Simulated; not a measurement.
# SiO2: debugging inputs

The task, for SiO2: alter the input in ways that users do by mistake, and trace each outcome to its cause.

Program: an electronic-structure code. Level of theory: DFT PBE, scalar-relativistic, plane waves, PAW for the base; runs at other levels say so in their headings and inputs. These are calculated values, not measurements.

1 further run of the same task is left out (set aside as unsound or not needed).

### 1 Starting point

Symmetry: R32, No. 155, trigonal system. Conventional cell: a = 7.951 Å, b = 7.951 Å, c = 7.850 Å, α = 90.00°, β = 90.00°, γ = 120.00°. Si (site symmetry 2) has 4 O at 1.61 to 1.62 Å as nearest neighbours. O (site symmetry 2) has 2 Si at 1.62 Å as nearest neighbours. O (site symmetry 2) has 2 Si at 1.61 Å as nearest neighbours.

Coordinates:

```cif
data_structure
_symmetry_space_group_name_H-M 'P 1'
_symmetry_Int_Tables_number 1
_cell_length_a 5.2839
_cell_length_b 5.2839
_cell_length_c 5.2839
_cell_angle_alpha 97.596
_cell_angle_beta 97.596
_cell_angle_gamma 97.596
_cell_volume 143.26
loop_
_atom_site_label
_atom_site_type_symbol
_atom_site_fract_x
_atom_site_fract_y
_atom_site_fract_z
_atom_site_occupancy
Si1 Si 0.71567 0.28433 0.50000 1
Si2 Si 0.50000 0.71567 0.28433 1
Si3 Si 0.28433 0.50000 0.71567 1
O1 O 0.30949 0.69051 0.50000 1
O2 O 0.50000 0.30949 0.69051 1
O3 O 0.69051 0.50000 0.30949 1
O4 O 0.00000 0.33352 0.66648 1
O5 O 0.66648 0.00000 0.33352 1
O6 O 0.33352 0.66648 0.00000 1
```

Source of the structure: the Materials Project (structure only). It is taken as it stands there.

### 2 The base input

input.yaml

```yaml
crystal:
  lattice:
    - [3.9755720963, 2.29529762, 2.6165425814]
    - [-3.9755720963, 2.29529762, 2.6165425814]
    - [0.0, -4.59059524, 2.6165425814]
  atoms:
    - { symbol: Si, position: [0.71567092, 0.28432908, 0.5] }
    - { symbol: Si, position: [0.5, 0.71567092, 0.28432908] }
    - { symbol: Si, position: [0.28432908, 0.5, 0.71567092] }
    - { symbol: O, position: [0.30948823, 0.69051177, 0.5] }
    - { symbol: O, position: [0.5, 0.30948823, 0.69051177] }
    - { symbol: O, position: [0.69051177, 0.5, 0.30948823] }
    - { symbol: O, position: [0.0, 0.33351834, 0.66648167] }
    - { symbol: O, position: [0.66648167, 0.0, 0.33351834] }
    - { symbol: O, position: [0.33351834, 0.66648167, 0.0] }
basis:
  ecutwfc: 420
kpoints:
  mp_grid: { grid: [6, 6, 6] }
hamiltonian:
  xc: pbe
scf:
  occupations: { method: gaussian, width: 0.02 }
output:
  forces: true
  stress: true
  eigenvalues: true
  populations: true
  write_density: true
  write_potential: true
  elf: true
  volumetric_format: npy
```

Its results, from an earlier run: -591.3349 eV/atom at zero smearing, pressure 4.06 GPa, largest force 0.421 eV/Å, gap on the mesh 5.72 eV, in 7 SCF cycles and 4.5 s.


### 3 Trial 1: an altered input

input.yaml: that of step 2 with these lines changed.

```diff
@@ -12,5 +12,5 @@
     - { symbol: O, position: [0.69051177, 0.5, 0.30948823] }
-    - { symbol: O, position: [0.0, 0.33351834, 0.66648167] }
-    - { symbol: O, position: [0.66648167, 0.0, 0.33351834] }
-    - { symbol: O, position: [0.33351834, 0.66648167, 0.0] }
+    - { symbol: O, position: [0.0, 0.333518335, 0.666481665] }
+    - { symbol: O, position: [0.666481665, 0.0, 0.333518335] }
+    - { symbol: O, position: [0.333518335, 0.666481665, 0.0] }
 basis:
@@ -20,3 +20,3 @@
 hamiltonian:
-  xc: pbe
+  xc: gga
 scf:
@@ -27,6 +27 @@
   eigenvalues: true
-  populations: true
-  write_density: true
-  write_potential: true
-  elf: true
-  volumetric_format: npy
```

Started as:

```bash
$ dft run input.yaml --threads 2 --pin off --max-ram 5120MiB --backend cpu --events-out ev --progress --plain --runs-dir out
```

The program printed:

```text
Error: YAML parse error: error: line 21 column 7: hamiltonian.xc: unknown variant `gga`, expected one of `lda`, `lda-pw`, `pw92`, `pbe`, `pbesol`, `rpbe`, `revpbe`, `blyp`, `pbe0`, `revpbe0`, `b3lyp`, `b3lyp5`, `hse06`, `wpbeh`, `hiss`, `lc_wpbe`, `cam_b3lyp`, `hf`, `r2scan`, `r2scanh`, `r2scan0`, `r2scan50`
  --> <input>:21:7
   |
19 |   mp_grid: { grid: [6, 6, 6] }
20 | hamiltonian:
21 |   xc: gga
   |       ^ hamiltonian.xc: unknown variant `gga`, expected one of `lda`, `lda-pw`, `pw92`, `pbe`, `pbesol`, `rpbe`, `revpbe`, `blyp`, `pbe0`, `revpbe0`, `b3lyp`, `b3lyp5`, `hse06`, `wpbeh`, `hiss`, `lc_wpbe`, `cam_b3lyp`, `hf`, `r2scan`, `r2scanh`, `r2scan0`, `r2scan50`
22 | scf:
23 |   occupations: { method: gaussian, width: 0.02 }
   |
```

Wall time 0.02 s (2 threads of Intel Xeon 6975P-C (Granite Rapids), shared host); peak memory 0.027 GiB.

What went wrong: The input was turned down. The fault is a functional's name that the program doesn't know. The name isn't in the program's list. The cure is a listed name.

### 4 Trial 2

input.yaml: that of step 2 with these lines changed.

```diff
@@ -12,5 +12,5 @@
     - { symbol: O, position: [0.69051177, 0.5, 0.30948823] }
-    - { symbol: O, position: [0.0, 0.33351834, 0.66648167] }
-    - { symbol: O, position: [0.66648167, 0.0, 0.33351834] }
-    - { symbol: O, position: [0.33351834, 0.66648167, 0.0] }
+    - { symbol: O, position: [0.0, 0.333518335, 0.666481665] }
+    - { symbol: O, position: [0.666481665, 0.0, 0.333518335] }
+    - { symbol: O, position: [0.333518335, 0.666481665, 0.0] }
 basis:
@@ -23,2 +23,3 @@
   occupations: { method: gaussian, width: 0.02 }
+  max_iter: 1
 output:
@@ -27,6 +28 @@
   eigenvalues: true
-  populations: true
-  write_density: true
-  write_potential: true
-  elf: true
-  volumetric_format: npy
```

Started as:

```bash
$ dft run input.yaml --threads 2 --pin off --max-ram 5120MiB --backend cpu --events-out ev --progress --plain --runs-dir out
```

The program printed:

```text
Warning: RAYON_NUM_THREADS=2 ignored (pool sized by the plan → 2); use --threads N
Engine: dft, x86_64-unknown-linux-gnu
Pseudopotentials: kind: paw
Pseudopotential: Si, paw, valence charge 4, recommended cutoff 420 eV (normal), Si.paw
Pseudopotential: O, paw, valence charge 6, recommended cutoff 420 eV (normal), O.paw
Functional definition: PBE
  parameter kappa = 0.804
  parameter beta = 0.06672455060314922
  exchange = pbe_x(kappa = kappa, mu = beta*pi^2/3)
  correlation = pbe_c(beta = beta)
Crystal: 9 atoms, lattice volume = 143.258 Å³
Basis set: ecut = 420 eV, 2799 PW (Γ), exchange–correlation on 72×72×72 points (8 copies of the dense FFT grid, shifted against one another)
Bands: 33, of which v1, the nominal top of the filled ones, is band 24 counted from 1 (23 counted from 0)
Symmetry: 6 space group operations
Space group: R32 (ITA 155), of the structure as read, at distance tolerance 5.2e-5 Å
k-points: 32 of 216 (time reversal used)
Non-local potential: Si, projectors of the file, l = 0: 2, l = 1: 2, l = 2: 2
Non-local potential: O, projectors of the file, l = 0: 2, l = 1: 2, l = 2: 1
PAW form: soft (Blöchl's): semilocal exchange-correlation on the pseudo side does not see the compensation charge
PAW one-centre angular grid: Si, 110 points (default); XC on 64 Gauss nodes
PAW one-centre angular grid: O, 110 points (default); XC on 64 Gauss nodes
Initial density: superposition of atomic densities (neutral atoms: chi_scale 0, normalization atom), corrected by the library's trained network
Initial wavefunctions: pseudopotential atomic-orbital guess
Functional: x = pbe(κ = 0.804, μ = 0.2195149727645171), c = pbe(β = 0.06672455060314922)
SCF iter   1: F=—  HF=-5322.013260 eV  |F-HF|=—  |Δ(HF+E_count)|=         —  Δρ=2.09e-3  dr2=4.96e-3  ethr=1.77e-3  ⟨swp⟩=7.4  Hψ=11909  notcnv=0
preconditioner: auto → Resta (q_TF=auto, 2.274 Å⁻¹)  ε∞=2.7  [insulator: Δε(μ)=5.679 eV  Ē_g=16.591 eV  σ=0.020 eV  W_gap=1.00  n_scr=24 (ndim 8)  ℏωp=21.5 eV  f_vac=0.297  D(μ)=0.00/eV (n_scr^D=0)  ε∞_Penn≈2.7]
Error: did not converge after 1 iterations: dr2 = 4.96e-3 (threshold 1.00e-7), under the density mixer `msr1`, which `scf.mixing.algorithm: auto` chose by the deck's other keys (type `scf.mixing.algorithm: msr1` to keep it); raise `scf.max_iter`, which need not help a stalled SCF, or adjust the mixing (`scf.mixing`) or, under a smearing, its width (`scf.occupations.width`, in either direction: another width is another result); this SCF holds its density and magnetisation to the symmetry operations that it keeps, and cannot end on a state that breaks one of them: if the state sought breaks one, re-run with `crystal.symmetry.detect: false`, without `crystal.symmetry.time_reversal: true`, on a non-collinear deck whose state breaks time reversal, with `crystal.symmetry.time_reversal: false` beside it (there exact exchange or a DFT+U term alone can polarise the run; a magnetic state wants starting moments), where the deck allows it (that run may end on another state, and need not converge either); this run sums exchange and correlation on more points than the dense box has (`basis.xc_grid`), where a deck that converges on the dense box may not converge: try another level (where the key is left out runs that use forces, runs that use the stress, dielectric runs by a finite field, finite-displacement phonons, runs of phonons.displacement_patterns under a GGA or a meta-GGA, phonons by method: dfpt, dielectric runs by the response, runs on support functions, runs on PAW files under a meta-GGA or a hybrid on one, runs at kind: all_electron or under a hybrid on a GGA, runs under a text's formulas of a gradient, and runs on PAW files that evaluate rPW86 or Becke's exchange or LYP's correlation can take a finer level, which can go by the root key accuracy; a number is taken as typed), or, where it is served, `1`, the dense box, on which forces and the stress change with where the atoms sit on the grid; a lower level also moves a field's Born charges, by the response (dielectric, § Limitations, in the input reference) or by a finite field; under a meta-GGA, try another mixer (`scf.mixing.algorithm: anderson` or `broyden`); mind that the stability of the state on which such a run converges can go unchecked at the default of `scf.lower_state_search`; see `basis.xc_grid`, Limitations — the other mixer that `auto` picks from is left to try (`scf.mixing.algorithm: broyden`); it can need more iterations, either can converge an SCF that the other leaves open, and the two can end on different states; the input reference at `scf.mixing.algorithm` says more, and from which start to try it
```

It took 1.7 s on 2 threads of Intel Xeon 6975P-C (Granite Rapids), shared host; peak memory 0.4 GiB.

**Diagnosis.** The run did not converge. The fault is too few SCF iterations allowed. The limit came before the density residual met its threshold. Remedy: a higher limit, or the default one.

### 5 Trial 3: the input is changed

input.yaml: that of step 2 with these lines changed.

```diff
@@ -12,5 +12,5 @@
     - { symbol: O, position: [0.69051177, 0.5, 0.30948823] }
-    - { symbol: O, position: [0.0, 0.33351834, 0.66648167] }
-    - { symbol: O, position: [0.66648167, 0.0, 0.33351834] }
-    - { symbol: O, position: [0.33351834, 0.66648167, 0.0] }
+    - { symbol: O, position: [0.0, 0.333518335, 0.666481665] }
+    - { symbol: O, position: [0.666481665, 0.0, 0.333518335] }
+    - { symbol: O, position: [0.333518335, 0.666481665, 0.0] }
 basis:
@@ -21,2 +21,3 @@
   xc: pbe
+  hubbard: { sites: [{ species: O, l: d, u_eff: 4.0 }] }
 scf:
@@ -27,6 +28 @@
   eigenvalues: true
-  populations: true
-  write_density: true
-  write_potential: true
-  elf: true
-  volumetric_format: npy
```

Started as:

```bash
$ dft run input.yaml --threads 2 --pin off --max-ram 5120MiB --backend cpu --events-out ev --progress --plain --runs-dir out
```

The program printed:

```text
Error: inconsistent input (hamiltonian.hubbard.sites[].l, hamiltonian.hubbard.sites[].shell): the file of O doesn't list 3d, and it can't be added: PBE doesn't bind the shell 3d of the free atom, whose level lies at +0.76 eV. Type an atom or ion with it (hamiltonian.pseudopotentials.projection_atoms), take another file or name another shell
```

Wall time 0.05 s (2 threads of Intel Xeon 6975P-C (Granite Rapids), shared host); peak memory 0.089 GiB.

Cause: The input was turned down. The fault is a Hubbard U on a shell that the atom lacks. The term needs an orbital to project on. Remedy: the entry removed.

### 6 Trial 4

input.yaml

```yaml
crystal:
  lattice:
    - [3.9755720963, 2.29529762, 2.6165425814]
    - [-3.9755720963, 2.29529762, 2.6165425814]
    - [0.0, -4.59059524, 2.6165425814]
  atoms:
    - { symbol: Si, position: [0.71567092, 0.28432908, 0.5] }
    - { symbol: Si, position: [0.5, 0.71567092, 0.28432908] }
    - { symbol: Si, position: [0.28432908, 0.5, 0.71567092] }
    - { symbol: O, position: [0.30948823, 0.69051177, 0.5], spin: 2.0 }
    - { symbol: O, position: [0.5, 0.30948823, 0.69051177] }
    - { symbol: O, position: [0.69051177, 0.5, 0.30948823] }
    - { symbol: O, position: [0.0, 0.333518335, 0.666481665] }
    - { symbol: O, position: [0.666481665, 0.0, 0.333518335] }
    - { symbol: O, position: [0.333518335, 0.666481665, 0.0] }
basis:
  ecutwfc: 420
kpoints:
  mp_grid: { grid: [6, 6, 6] }
hamiltonian:
  xc: pbe
scf:
  occupations: { method: gaussian, width: 0.02 }
output:
  forces: true
  stress: true
  eigenvalues: true
  populations: true
magnetization:
  spin_polarized: false
```

Started as:

```bash
$ dft run input.yaml --threads 2 --pin off --max-ram 5120MiB --backend cpu --events-out ev --progress --plain --runs-dir out
```

The program printed:

```text
Error: inconsistent input (magnetization.spin_polarized): false but per-atom `spin:`, `per_species`, `initial_magnetization`, `magnetic_field`, or `spin_locking` is set
```

It took 0.02 s on 2 threads of Intel Xeon 6975P-C (Granite Rapids), shared host; peak memory 0.039 GiB.

**Diagnosis.** The input was turned down. The fault is starting moments without spin polarisation. Moments need two spin channels. Remedy: the moments removed, as the crystal is non-magnetic.

### 7 Trial 5: the input is changed

input.yaml: that of step 2 with these lines changed.

```diff
@@ -12,5 +12,5 @@
     - { symbol: O, position: [0.69051177, 0.5, 0.30948823] }
-    - { symbol: O, position: [0.0, 0.33351834, 0.66648167] }
-    - { symbol: O, position: [0.66648167, 0.0, 0.33351834] }
-    - { symbol: O, position: [0.33351834, 0.66648167, 0.0] }
+    - { symbol: O, position: [0.0, 0.333518335, 0.666481665] }
+    - { symbol: O, position: [0.666481665, 0.0, 0.333518335] }
+    - { symbol: O, position: [0.333518335, 0.666481665, 0.0] }
 basis:
@@ -27,6 +27,3 @@
   eigenvalues: true
-  populations: true
-  write_density: true
-  write_potential: true
-  elf: true
-  volumetric_format: npy
+magnetization:
+  spin_orbit: true
```

Started as:

```bash
$ dft run input.yaml --threads 2 --pin off --max-ram 5120MiB --backend cpu --events-out ev --progress --plain --runs-dir out
```

The program printed:

```text
Error: inconsistent input (magnetization.spin_orbit, magnetization.noncollinear): true requires noncollinear: true — spin–orbit coupling acts on 2-spinor wavefunctions; set both flags
```

Run time: 0.02 s. Hardware: 2 threads of Intel Xeon 6975P-C (Granite Rapids), shared host; peak memory 0.039 GiB.

Cause: The input was turned down. The fault is spin-orbit coupling without non-collinear spin. The coupling acts on two-component spinors. The cure is the spin-orbit key removed, as no coupling was intended (to keep it, non-collinear spin must be switched on).

(Part 1 of 2 ends here.)
